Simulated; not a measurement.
# Li2Se: random displacements, part 2 of 2

This session takes Li2Se and sets out to see what random moves of the atoms cost.

DFT LDA, scalar-relativistic, plane waves, PAW. Earlier steps stand in the parts before.

## Step 8: rms move = 0.154 Å

Contents of input.yaml:

```yaml
crystal:
  lattice:
    - [6.0718647286, -0.0818984731, -0.1471253678]
    - [0.0818984731, -6.0630409725, 0.0538981693]
    - [0.1471253678, 0.0538981693, -6.114874866]
  atoms:
    - { symbol: Li, position: [0.2499824969, 0.2477762426, 0.2706394631] }
    - { symbol: Li, position: [0.7448919341, 0.7636417325, 0.2298314732] }
    - { symbol: Li, position: [0.7511099474, 0.2235548011, 0.7484053085] }
    - { symbol: Li, position: [0.2691205962, 0.759899861, 0.7491956978] }
    - { symbol: Li, position: [0.7657852605, 0.7615846421, 0.7508888795] }
    - { symbol: Li, position: [0.2556150668, 0.2430198666, 0.7450079861] }
    - { symbol: Li, position: [0.2603551998, 0.7489070281, 0.2366861268] }
    - { symbol: Li, position: [0.7587530713, 0.2708056007, 0.2585524689] }
    - { symbol: Se, position: [-0.0107537242, 0.5077372265, 0.4796757456] }
    - { symbol: Se, position: [0.490793341, 0.0059799832, 0.4918159711] }
    - { symbol: Se, position: [0.5022608528, 0.5012114098, 0.0092961459] }
    - { symbol: Se, position: [-0.0379140424, -0.0341183943, 0.0300047335] }
basis:
  ecutwfc: 420
kpoints:
  mp_grid: { grid: [4, 4, 4] }
hamiltonian:
  xc: lda
scf:
  occupations: { method: gaussian, width: 0.05 }
output:
  forces: true
  stress: true
  eigenvalues: true
```

Command:

```bash
dft run input.yaml --threads 2 --pin off --max-ram 2560MiB --backend cpu --events-out ev --progress --plain --runs-dir out
```

Output (excerpt; [...] marks lines left out):

```text
[...]
SCF converged after 7 iterations
Free energy (F): -23160.888563 eV
[...]
E sigma→0 (E₀):  -23160.888563 eV
Fermi energy:    4.269843 eV
[...]
--- Forces (eV/Å), atoms counted from 1 ---
  atom   1  Li    -0.03302438    -0.10917126     0.26895773
  atom   2  Li    -0.67192474     0.82373608    -0.82581195
  atom   3  Li    -0.02959378    -0.34218620    -0.08124313
  atom   4  Li    -0.20756292     0.22268792    -0.04457523
  atom   5  Li    -0.19989585     0.39865363     0.14036800
  atom   6  Li    -0.16608433    -0.28711450    -0.19334644
  atom   7  Li    -0.28341251     0.01905354    -0.21776054
  atom   8  Li    -0.22097558     0.11912144     0.13291746
[...]
--- Stress (GPa, compression-positive) ---
       -2.369204      -0.044871       1.528880
       -0.044871      -2.273359       0.097736
        1.528880       0.097736      -2.874068
  P = ⅓ Tr σ = -2.5055 GPa (-25.055 kbar)
--- Band table (eV; the first three rows and the last of 36) ---
[...]
```

It took 20 s on 2 threads of Arm Neoverse V2, shared host; peak memory 0.59 GiB.

## Step 9: rms move = 0.493 Å

Contents of input.yaml:

```yaml
crystal:
  lattice:
    - [6.0662773725, 0.0480842383, -0.0117191616]
    - [-0.0480842383, -5.7867560666, 0.0461143166]
    - [0.0117191616, 0.0461143166, -5.8489921417]
  atoms:
    - { symbol: Li, position: [0.2405551636, 0.2242042807, 0.2592035883] }
    - { symbol: Li, position: [0.6992253046, 0.7836512868, 0.296039399] }
    - { symbol: Li, position: [0.7819238971, 0.3082779466, 0.7147421574] }
    - { symbol: Li, position: [0.302571673, 0.6805140381, 0.8487795037] }
    - { symbol: Li, position: [0.7357638265, 0.7813920967, 0.6554496862] }
    - { symbol: Li, position: [0.2511724825, 0.2881105696, 0.7961476145] }
    - { symbol: Li, position: [0.2925817945, 0.756076923, 0.2938573022] }
    - { symbol: Li, position: [0.7846474248, 0.2524052836, 0.2497133264] }
    - { symbol: Se, position: [0.0308152618, 0.439566746, 0.4413938143] }
    - { symbol: Se, position: [0.3999493858, -0.0948876161, 0.4905598941] }
    - { symbol: Se, position: [0.4815602791, 0.5469255685, -0.0038239313] }
    - { symbol: Se, position: [-0.0007664933, 0.0337628766, -0.042062355] }
basis:
  ecutwfc: 420
kpoints:
  mp_grid: { grid: [4, 4, 4] }
hamiltonian:
  xc: lda
scf:
  occupations: { method: gaussian, width: 0.05 }
output:
  forces: true
  stress: true
  eigenvalues: true
```

Command:

```bash
dft run input.yaml --threads 2 --pin off --max-ram 2560MiB --backend cpu --events-out ev --progress --plain --runs-dir out
```

Output (excerpt; [...] marks lines left out):

```text
[...]
SCF converged after 7 iterations
Free energy (F): -23151.013386 eV
[...]
E sigma→0 (E₀):  -23151.013386 eV
Fermi energy:    4.998458 eV
[...]
--- Forces (eV/Å), atoms counted from 1 ---
  atom   1  Li     1.14877365     1.07944003     1.05706414
  atom   2  Li     0.91880380     0.57053334     1.97167550
  atom   3  Li    -0.28881293     0.42661884    -0.80655219
  atom   4  Li    -9.34626608    -7.63518707     7.62800868
  atom   5  Li     0.52923280     0.00202361    -1.71984927
  atom   6  Li    -0.04149820     0.83106821     0.83340666
  atom   7  Li    -6.97582548     8.42314316    10.95988280
  atom   8  Li    -1.07969967     0.40865069     1.29821040
[...]
--- Stress (GPa, compression-positive) ---
       11.014239       0.398171     -11.148404
        0.398170      11.634852       5.075737
      -11.148405       5.075736      18.216173
  P = ⅓ Tr σ = 13.6218 GPa (136.218 kbar)
--- Band table (eV; the first three rows and the last of 36) ---
[...]
```

Run time: 18 s. Hardware: 2 threads of Arm Neoverse V2, shared host; peak memory 0.56 GiB.

## Step 10: At rms move = 0.243 Å

Contents of input.yaml:

```yaml
crystal:
  lattice:
    - [5.6679676646, -0.1464082309, 0.0314478527]
    - [0.1464082309, -5.8697971245, -0.0199933062]
    - [-0.0314478527, -0.0199933062, -6.2308605152]
  atoms:
    - { symbol: Li, position: [0.226325077, 0.256995489, 0.312766898] }
    - { symbol: Li, position: [0.787378238, 0.7259396841, 0.241944719] }
    - { symbol: Li, position: [0.7591956622, 0.230606465, 0.7511575464] }
    - { symbol: Li, position: [0.2346980554, 0.7328051815, 0.6920378596] }
    - { symbol: Li, position: [0.7338450197, 0.7420979295, 0.7378028526] }
    - { symbol: Li, position: [0.2373068613, 0.2571873997, 0.7688729458] }
    - { symbol: Li, position: [0.2356505098, 0.7423487233, 0.2660644088] }
    - { symbol: Li, position: [0.7681254021, 0.2840573116, 0.2668052894] }
    - { symbol: Se, position: [0.0113413581, 0.5346485051, 0.4545197569] }
    - { symbol: Se, position: [0.4966692803, -0.0190797335, 0.4982032536] }
    - { symbol: Se, position: [0.4802196298, 0.5023367583, -0.0043217161] }
    - { symbol: Se, position: [0.0292449061, 0.0100562864, 0.014146186] }
basis:
  ecutwfc: 420
kpoints:
  mp_grid: { grid: [4, 4, 4] }
hamiltonian:
  xc: lda
scf:
  occupations: { method: gaussian, width: 0.05 }
output:
  forces: true
  stress: true
  eigenvalues: true
```

Command:

```bash
dft run input.yaml --threads 2 --pin off --max-ram 2560MiB --backend cpu --events-out ev --progress --plain --runs-dir out
```

Output (excerpt; [...] marks lines left out):

```text
Warning: RAYON_NUM_THREADS=2 ignored (pool sized by the plan → 2); use --threads N
[...]
[... 4 set-up lines as earlier in the session ...]
[...]
Crystal: 12 atoms, lattice volume = 207.158 Å³
Basis set: ecut = 420 eV, 4047 PW (Γ)
Bands: 56, of which v1, the nominal top of the filled ones, is band 44 counted from 1 (43 counted from 0)
[... 1 set-up line as earlier in the session ...]
Space group: P1 (ITA 1), of the structure as read, at distance tolerance 5.9e-5 Å
k-points: 36 of 64 (time reversal used)
[...]
SCF iter   1: F=—  HF=-23160.047524 eV  |F-HF|=—  |Δ(HF+E_count)|=         —  Δρ=5.51e-3  dr2=2.34e-2  ethr=1.77e-3  ⟨swp⟩=7.8  Hψ=8938  notcnv=0  defer=29
[...]
SCF iter   7: F=-23160.004001 eV  HF=-23160.004001 eV  |F-HF|=2.83e-8  |Δ(HF+E_count)|=   1.36e-7  Δρ=2.90e-6  dr2=3.83e-8  ethr=1.14e-10  ⟨swp⟩=8.1  Hψ=7302  notcnv=0
[...]
SCF converged after 7 iterations
Free energy (F): -23160.004001 eV
[...]
E sigma→0 (E₀):  -23160.004001 eV
Fermi energy:    4.861624 eV
[...]
--- Forces (eV/Å), atoms counted from 1 ---
  atom   1  Li     0.99987541     0.93898858     1.13195678
  atom   2  Li    -1.54439768    -1.41035667     1.35820332
  atom   3  Li    -0.38681942    -0.00812894    -0.28573616
  atom   4  Li     0.45183598    -0.50200113    -1.06181857
  atom   5  Li     0.06101012     0.04798290    -0.43598760
  atom   6  Li     0.37887464     0.18058991    -0.09364932
  atom   7  Li     1.28983398    -0.86337394     1.17939376
  atom   8  Li    -0.64665272     0.72694310     0.61696947
[...]
--- Stress (GPa, compression-positive) ---
        3.409723       1.264016      -0.778894
        1.264016       2.110832      -1.275896
       -0.778894      -1.275896      -1.788164
  P = ⅓ Tr σ = 1.2441 GPa (12.441 kbar)
--- Band table (eV; the first three rows and the last of 36) ---
[...]
```

Wall time 17 s (2 threads of Arm Neoverse V2, shared host); peak memory 0.57 GiB.

## Step 11: At rms move = 0.042 Å

Contents of input.yaml:

```yaml
crystal:
  lattice:
    - [5.9813892282, -0.0714576056, 0.0644501471]
    - [0.0714576056, -6.0372431423, 0.0318982555]
    - [-0.0644501471, 0.0318982555, -6.0376863537]
  atoms:
    - { symbol: Li, position: [0.2523415361, 0.2519029391, 0.2541440724] }
    - { symbol: Li, position: [0.7465726057, 0.7446112049, 0.2488977429] }
    - { symbol: Li, position: [0.7523352612, 0.2475745812, 0.7551014636] }
    - { symbol: Li, position: [0.242573087, 0.7539164576, 0.7470466341] }
    - { symbol: Li, position: [0.7386601471, 0.7470576294, 0.7467181389] }
    - { symbol: Li, position: [0.2480098511, 0.2544142307, 0.7486692898] }
    - { symbol: Li, position: [0.2467145493, 0.7503228021, 0.2538422201] }
    - { symbol: Li, position: [0.756379703, 0.2525520399, 0.2480536959] }
    - { symbol: Se, position: [0.0038740306, 0.4968816135, 0.501683222] }
    - { symbol: Se, position: [0.4998053077, -0.0039351195, 0.5003676271] }
    - { symbol: Se, position: [0.5053779886, 0.5007447955, -0.0014860676] }
    - { symbol: Se, position: [0.0073559327, 0.0039568256, -0.0030380392] }
basis:
  ecutwfc: 420
kpoints:
  mp_grid: { grid: [4, 4, 4] }
hamiltonian:
  xc: lda
scf:
  occupations: { method: gaussian, width: 0.05 }
output:
  forces: true
  stress: true
  eigenvalues: true
```

Command:

```bash
dft run input.yaml --threads 2 --pin off --max-ram 2560MiB --backend cpu --events-out ev --progress --plain --runs-dir out
```

Output (excerpt; [...] marks lines left out):

```text
[...]
SCF converged after 7 iterations
Free energy (F): -23161.642156 eV
[...]
E sigma→0 (E₀):  -23161.642156 eV
Fermi energy:    4.524917 eV
[...]
--- Forces (eV/Å), atoms counted from 1 ---
  atom   1  Li     0.05373186     0.03034655     0.08380784
  atom   2  Li     0.06407675    -0.09793527     0.00989725
  atom   3  Li    -0.02399970     0.00277258     0.08618589
  atom   4  Li     0.08475778     0.01228444    -0.03943818
  atom   5  Li     0.13828638    -0.01037797    -0.06201113
  atom   6  Li     0.09747882     0.07824504    -0.06932272
  atom   7  Li     0.04544095     0.00597908     0.06317100
  atom   8  Li    -0.03744716     0.09008530    -0.03497875
[...]
--- Stress (GPa, compression-positive) ---
       -2.369374       0.645986      -0.583890
        0.645986      -2.817430       0.216539
       -0.583890       0.216539      -2.812112
  P = ⅓ Tr σ = -2.6663 GPa (-26.663 kbar)
--- Band table (eV; the first three rows and the last of 36) ---
[...]
```

Wall time 18 s (2 threads of Arm Neoverse V2, shared host); peak memory 0.58 GiB.

## Step 12: All points together

Collected from the runs (energy zero: the undisturbed cell):

```csv
rms move (Å),ΔE (meV/atom),largest force (eV/Å),shortest distance (Å),pressure (GPa),gap on the mesh (eV)
0.000,0.0,0.00,2.60,-2.6,2.81
0.042,6.4,0.21,2.52,-2.7,2.73
0.089,12.4,0.59,2.47,-2.4,2.63
0.154,69.2,2.29,2.17,-2.5,2.63
0.243,142.9,3.22,2.10,1.2,1.91
0.288,161.8,2.64,2.12,0.2,1.50
0.493,892.1,16.29,1.56,13.6,2.35
```

## Step 13: What came out

What follows sums up all 2 parts.

| quantity | value |
| --- | --- |
| costliest cell | 892.1 meV/atom at an rms move of 0.493 Å |
| step 3, run with mp_grid.grid [3, 3, 3], total_charge 1 (against step 2) | converged, 7 SCF cycles; not a sound result |

In words: The cost runs from 6.4 to 892.1 meV/atom. Energy over the square of the rms move lies between 1.5 and 3.7 eV/Å² per atom; a harmonic solid under isotropic random moves would keep it roughly constant, while strain and close contacts change it. The gap on the mesh stays between 1.50 and 2.81 eV. Where forces pass 15 eV/Å atoms stand far too close, the PAW spheres overlap strongly and those numbers are rough.

In a charged cell the pressure and stress hold a term of the neutralising background, so they aren't those of the solid.
